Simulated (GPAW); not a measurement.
# LiRh (P-6m2) in GPAW: notebook

The runs below take LiRh through band structure, with BLYP, r2SCAN.

Program: GPAW 26.7.0. These are calculated values, not measurements. Logs are shortened: lines on timing, memory, paths and dates and some standing lists are left out, and cuts for length are marked. The log counts tension as positive stress, the text compression.

## 1. The crystal as given

It takes space group P-6m2 (No. 187, hexagonal). Conventional cell: a = 2.652 Å, b = 2.652 Å, c = 4.327 Å, α = 90.00°, β = 90.00°, γ = 120.00°. Around Rh (site symmetry -6m2) lie 6 Li at 2.65 Å and 6 Rh at 2.65 Å. Li (site symmetry -6m2) has 6 Rh at 2.65 Å and 6 Li at 2.65 Å as nearest neighbours.

The cell comes from a database or a generator and needn't be the stable form of this composition.

## 2. Band structure, BLYP

File run.py:

```python
from ase.dft.bandgap import bandgap
from ase.io import read, write
from ase.units import GPa
from gpaw import GPAW, PW, setup_paths

setup_paths.insert(0, '.')

atoms = read('LiRh.xyz')

calc = GPAW(mode=PW(800),
            xc='BLYP',
            kpts={'size': (11, 11, 6), 'gamma': True},
            occupations={'name': 'fermi-dirac', 'width': 0.05},
            nbands=18,
            convergence={'density': 1e-05, 'energy': 1e-05},
            eigensolver='davidson',
            maxiter=150,
            txt='gpaw.txt')
atoms.calc = calc
energy = atoms.get_potential_energy()
forces = atoms.get_forces()
stress = atoms.get_stress()
calc.write('gs.gpw')
write('result.traj', atoms)
print(f'Energy: {energy:.6f} eV')
print('Forces (eV/A):')
print(forces.round(4))
print('Stress (GPa):', (stress / GPa).round(3))
print('Fermi level:', round(calc.get_fermi_level(), 4), 'eV')
print(f'Gap: {bandgap(calc)[0]:.4f} eV, direct: {bandgap(calc, direct=True)[0]:.4f} eV')

path = atoms.cell.bandpath('GMKGALHA,LM,KH', npoints=80, eps=1e-4)
bs_calc = calc.fixed_density(kpts=path, symmetry='off', nbands=27,
                             convergence={'bands': 'CBM+6.0', 'eigenstates': 1e-6}, txt='bands.txt')
bs = bs_calc.band_structure()
bs.write('bs.json')
print(f'Gap on the path: {bandgap(bs_calc)[0]:.4f} eV')
```

File LiRh.xyz:

```xyz
2
Lattice="2.6523004602 0.0000000000 0.0000000000 -1.3261502301 2.2969595770 0.0000000000 0.0000000000 0.0000000000 4.3266044100" Properties=species:S:1:pos:R:3 pbc="T T T"
Rh     1.3261502302      0.7656531923      0.0000000000
Li     0.0000000000      0.0000000000      2.1633022050
```

Potentials or basis: PAW data sets generated in the run's folder for this functional, pw.

Run with:

```sh
$ gpaw-setup -f BLYP Li Rh
$ OMP_NUM_THREADS=1 python run.py
```

gpaw.txt:

```text
__  _  _
 | _ |_)|_||  |
 |__||  | ||/\| - 26.7.0

Input parameters:
  mode=PW(ecut=800.0),
  convergence={'density': 1e-05, 'energy': 1e-05},
  eigensolver=Davidson(niter=2),
  kpts=MonkhorstPack(size=(11, 11, 6), gamma=True),
  maxiter=150,
  nbands=18,
  occupations=Occupations(name='fermi-dirac', width=0.05),
  xc=XC(name='BLYP')

Diagonalizing LCAO Hamiltonian
Converting LCAO to pw mode

       Li

           Rh

Atoms  # Å, Bohr magnetons
|   | symbol |        x |        y |        z |    initial magnetic moments |
|---|--------|----------|----------|----------|-----------------------------|
| 0 |     Rh | 1.326150 | 0.765653 | 0.000000 | ( 0.0000,  0.0000,  0.0000) |
| 1 |     Li | 0.000000 | 0.000000 | 2.163302 | ( 0.0000,  0.0000,  0.0000) |

Unit cell  # Å
| periodic |         x |        y |        z |  lengths |     angles |
|----------|-----------|----------|----------|----------|------------|
|      yes |  2.652300 | 0.000000 | 0.000000 | 2.652300 |  90.000000 |
|      yes | -1.326150 | 2.296960 | 0.000000 | 2.652300 |  90.000000 |
|      yes |  0.000000 | 0.000000 | 4.326604 | 4.326604 | 120.000000 |

Number of symmetries: 12
Symmetry operations  # r_c * U_cc + t_c -> r_c
|    | kind |            matrix            |
|----|------|------------------------------|
|  0 |  σ   |  1, 1, 0,  0,-1, 0,  0, 0, 1 |
|  1 |  C2  |  1, 1, 0,  0,-1, 0,  0, 0,-1 |
|  2 |  E   |  1, 0, 0,  0, 1, 0,  0, 0, 1 |
|  3 |  σ   |  1, 0, 0,  0, 1, 0,  0, 0,-1 |
|  4 |  C3  |  0, 1, 0, -1,-1, 0,  0, 0, 1 |
|  5 |  S3  |  0, 1, 0, -1,-1, 0,  0, 0,-1 |
|  6 |  σ   |  0,-1, 0, -1, 0, 0,  0, 0, 1 |
|  7 |  C2  |  0,-1, 0, -1, 0, 0,  0, 0,-1 |
|  8 |  σ   | -1, 0, 0,  1, 1, 0,  0, 0, 1 |
|  9 |  C2  | -1, 0, 0,  1, 1, 0,  0, 0,-1 |
| 10 |  C3  | -1,-1, 0,  1, 0, 0,  0, 0, 1 |
| 11 |  S3  | -1,-1, 0,  1, 0, 0,  0, 0,-1 |

BZ-sampling:
  Number of BZ points: 726
  Number of IBZ points: 64

  Monkhorst-Pack size: [11, 11, 6]
  Monkhorst-Pack shift: [0.0, 0.0, 0.08333333333333333]

K-points  # in reciprocal-cell coordinates
|     |                                coordinates |     weight |
|-----|--------------------------------------------|------------|
|   0 | (  0.00000000,   0.00000000,   0.00000000) | 0.00137741 |
|   1 | (  0.00000000,   0.00000000,   0.16666667) | 0.00275482 |
|   2 | (  0.00000000,   0.00000000,   0.33333333) | 0.00275482 |
|   3 | (  0.00000000,   0.00000000,   0.50000000) | 0.00137741 |
|   4 | (  0.09090909,   0.00000000,   0.00000000) | 0.00826446 |
|   5 | (  0.09090909,   0.00000000,   0.16666667) | 0.01652893 |
|   6 | (  0.09090909,   0.00000000,   0.33333333) | 0.01652893 |
|   7 | (  0.09090909,   0.00000000,   0.50000000) | 0.00826446 |
|   8 | (  0.18181818,  -0.09090909,   0.00000000) | 0.00826446 |
|   9 | (  0.18181818,  -0.09090909,   0.16666667) | 0.01652893 |
| ... |                                            |            |
|  63 | (  0.45454545,   0.45454545,   0.50000000) | 0.00826446 |

Plane wave coefficients: 1372
Cutoff: 800.0 eV

Spin-components: 1 (collinear spins)
Bands:           18
Projectors:      11
Spin-degeneracy: 2
Datatype:        complex128

Parallelization:
  kpt:    1
  domain: 1
  band:   1

Density:
  Valence electrons: 16.0
  Components: 1
  Grid points: [18 18 30]
  Charge: 0.0  # |e|

Potential:
  Grid points: [18 18 30]

species:
  Rh:
    name:    Rhodium
    Z:       45.0
    valence: 15
    core:    30
    charge:  0.0  # [|e|]
    compensation charges:
      type: gauss
      rc: 0.38  # [Å]
      lmax: 2
    cutoffs:
      filter: 2.48  # [Å]
      core: 2.35  # [Å]
    projectors
    | kind |    occ | energy [eV] | rcut [Å] |
    |------|--------|-------------|----------|
    |   5s |  1.000 |      -4.316 |    1.270 |
    |   4p |  6.000 |     -50.309 |    1.381 |
    |   5p |  0.000 |      -0.870 |    1.381 |
    |   4d |  8.000 |      -5.830 |    1.244 |
    |    s |        |      22.896 |    1.270 |
    |    d |        |      21.381 |    1.244 |

    Using partial waves for Rh as LCAO basis

  Li:
    name:    Lithium
    Z:       3.0
    valence: 1
    core:    2
    charge:  0.0  # [|e|]
    compensation charges:
      type: gauss
      rc: 0.33  # [Å]
      lmax: 2
    cutoffs:
      filter: 1.91  # [Å]
      core: 2.55  # [Å]
    projectors
    | kind |    occ | energy [eV] | rcut [Å] |
    |------|--------|-------------|----------|
    |   2s |  1.000 |      -2.756 |    1.058 |
    |   2p |  0.000 |      -0.987 |    1.058 |
    |    s |        |      24.456 |    1.058 |
    |    p |        |      26.224 |    1.058 |
    |    d |        |       0.000 |    1.058 |

    Using partial waves for Li as LCAO basis

Reference energy: -130353.420953  # eV

eigensolver:
  Davidson
  Converge bands: occupied
  niter=2

density mixing:
  MSR1-Mixer
  Pratt-step length: 0.05
  Maximum mixing coefficient: 0.75
  Old densities: 10
  SVD Regularization: 0.005
  Good broyden scale: 1.0
  Trust region scale: 1.0
  Backstep threshold: 4.0
  History deletion threshold: 6.0
  Fourier metric: weight=20.0, sigma=0.015

occupation numbers:
  Fermi-Dirac:
    width: 0.0500  # eV

poisson solver:
  ecut: 6400.0  # eV

xc functional:
  name: BLYP with 2 nearest neighbor stencil

convergence criteria:
[... 6 lines left out ...]
|iter     | |      energy | eigst |  dens |
|---------|-|-------------|-------|-------|
|iter:   1| |   -9.397538 | +0.21 |       |
|iter:   2| |   -9.074374 | -1.98 | -1.00 |
|iter:   3| |   -8.469004 | -1.76 | -1.09 |
|iter:   4| |   -8.444097 | -3.06 | -1.79 |
|iter:   5| |   -8.433961 | -3.02 | -1.99 |
|iter:   6| |   -8.434064 | -3.53 | -2.73 |
|iter:   7| |   -8.434169 | -4.01 | -3.02 |
|iter:   8| |   -8.434163c| -4.59 | -3.73 |
|iter:   9| |   -8.434161c| -5.08 | -4.23 |
|iter:  10| |   -8.434162c| -5.83 | -4.50 |
|iter:  11| |   -8.434162c| -6.45 | -5.24c|
|iter:  12| |   -8.434162c| -7.13 | -5.60c|
|iter:  13| |   -8.434162c| -7.76c| -5.64c|

Converged in 13 steps
Energy contributions relative to reference atoms: (reference = -130353.420953)

Energy contributions:
  Kinetic:           5.719806
  Coulomb:          -6.232213
  Zero:             -0.200637
  External:          0.000000
  Xc:               -7.713738
  Entropy:          -0.014757
  Spinorbit:         0.000000
  ----------------------------
  Free energy:      -8.441540
  Extrapolated:     -8.434162

dipole moment: (2.213219, -3.039596, -13.015240)  # |e|*Ang

Fermi level: 6.842
Eigenvalues  # (at kpt = [0.000, 0.000, 0.000])
| band index |      eig [eV] | occ [0-2] |
|------------|---------------|-----------|
|          0 |       -38.770 |     2.000 |
|          1 |       -38.712 |     2.000 |
|          2 |       -38.712 |     2.000 |
|          3 |         1.104 |     2.000 |
|          4 |         3.315 |     2.000 |
|          5 |         4.860 |     2.000 |
|          6 |         4.860 |     2.000 |
|          7 |         7.152 |     0.004 |
|          8 |         7.152 |     0.004 |
|          9 |         7.739 |     0.000 |
|         10 |        14.717 |     0.000 |
|         11 |        25.015 |     0.000 |
|         12 |        25.015 |     0.000 |
|         13 |        25.078 |     0.000 |
|         14 |        28.398 |     0.000 |
|        ... |               |           |
|         17 |        32.712 |     0.000 |

No gap
No difference between direct/indirect transitions

Forces  # eV/Ang
|        x |        y |       z |
|----------|----------|---------|
| -0.00000 |  0.00000 | 0.00000 |  # Rh   0
|  0.00000 | -0.00000 | 0.00000 |  # Li   1

Stress tensor  # eV/Ang^3
|         x |         y |         z |
|-----------|-----------|-----------|
| -0.058100 |  0.000000 |  0.000000 |
|  0.000000 | -0.058100 |  0.000000 |
|  0.000000 |  0.000000 | -0.016184 |

# Writing to gs.gpw (mode='')
```

It took 30 s on 1 thread of Intel Xeon 6975P-C (Granite Rapids), shared host; peak memory 0.27 GiB.

What came out:

* Free energy: -8.4415 eV
* Pressure: 7.1 GPa
* Band gap along the path: none (metal or under the smearing width)

Levels at the corners of the path, in eV from the Fermi level:
| point | band 6 | band 7 | band 8 | band 9 | band 10 |
| --- | --- | --- | --- | --- | --- |
| Γ | -1.98 | -1.98 | 0.31 | 0.31 | 0.90 |
| M | -1.96 | -0.39 | 1.62 | 1.78 | 5.05 |
| K | -2.24 | -2.23 | -1.55 | 4.24 | 5.22 |
| Γ | -1.98 | -1.98 | 0.31 | 0.31 | 0.90 |
| A | -1.97 | -1.97 | -1.83 | 0.28 | 0.28 |
| L | -0.70 | -0.48 | 1.62 | 1.93 | 2.64 |
| H | -2.31 | -2.12 | -0.59 | 3.67 | 6.27 |
| A | -1.97 | -1.97 | -1.83 | 0.28 | 0.28 |
| L | -0.70 | -0.48 | 1.62 | 1.93 | 2.64 |
| M | -1.96 | -0.39 | 1.62 | 1.78 | 5.05 |
| K | -2.24 | -2.23 | -1.55 | 4.24 | 5.22 |
| H | -2.31 | -2.12 | -0.59 | 3.67 | 6.27 |

## 3. Band structure, r2SCAN

Edit run.py of step 2 so:

```diff
@@ -2,11 +2,10 @@
 from ase.io import read, write
-from ase.units import GPa
-from gpaw import GPAW, PW, setup_paths
+from ase.units import Bohr, GPa
+from gpaw import GPAW, PW
+from gpaw.elf import elf_from_dft_calculation
 
-setup_paths.insert(0, '.')
-
-atoms = read('LiRh.xyz')
+atoms = read('POSCAR')
 
 calc = GPAW(mode=PW(800),
-            xc='BLYP',
+            xc='MGGA_X_R2SCAN+MGGA_C_R2SCAN',
             kpts={'size': (11, 11, 6), 'gamma': True},
@@ -15,3 +14,2 @@
             convergence={'density': 1e-05, 'energy': 1e-05},
-            eigensolver='davidson',
             maxiter=150,
@@ -31,2 +29,7 @@
 
+# fields on the real-space grid
+write('density.cube', atoms, data=calc.get_pseudo_density() * Bohr**3)
+write('potential.cube', atoms, data=calc.get_electrostatic_potential())
+write('elf.cube', atoms, data=elf_from_dft_calculation(calc).data)
+
 path = atoms.cell.bandpath('GMKGALHA,LM,KH', npoints=80, eps=1e-4)
```

File POSCAR:

```
LiRh
1.0
    2.6523004602      0.0000000000      0.0000000000
   -1.3261502301      2.2969595770      0.0000000000
    0.0000000000      0.0000000000      4.3266044100
Rh Li
1 1
Direct
    0.6666666667      0.3333333333      0.0000000000
    0.0000000000      0.0000000000      0.5000000000
```

Potentials or basis: GPAW PAW data sets (gpaw-data 1.2.1), pw.

Run with:

```sh
$ OMP_NUM_THREADS=1 python run.py
```

Wall time 75 s (1 thread of Intel Xeon 6975P-C (Granite Rapids), shared host); peak memory 0.36 GiB.

The run converged. Its results:

* Free energy: -22.4872 eV
* Pressure: 0.9 GPa
* Band gap along the path: none (metal or under the smearing width)

Stress tensor (GPa, compression positive):
```
0.99 0.00 0.00
0.00 0.99 0.00
0.00 0.00 0.81
```

Levels at the corners of the path, in eV from the Fermi level:
```tsv
point	band 6	band 7	band 8	band 9	band 10
Γ	-2.02	-2.02	0.34	0.34	0.90
M	-2.04	-0.39	1.71	1.79	5.37
K	-2.36	-2.35	-1.61	4.53	5.62
Γ	-2.02	-2.02	0.34	0.34	0.90
A	-2.02	-2.02	-2.00	0.31	0.31
L	-0.75	-0.47	1.71	2.14	2.68
H	-2.42	-2.22	-0.63	4.02	6.70
A	-2.02	-2.02	-2.00	0.31	0.31
L	-0.75	-0.47	1.71	2.14	2.68
M	-2.04	-0.39	1.71	1.79	5.37
K	-2.36	-2.35	-1.61	4.53	5.62
H	-2.42	-2.22	-0.63	4.02	6.70
```

Caveat: the PAW data sets were made with another functional, which shifts forces and pressure a little.
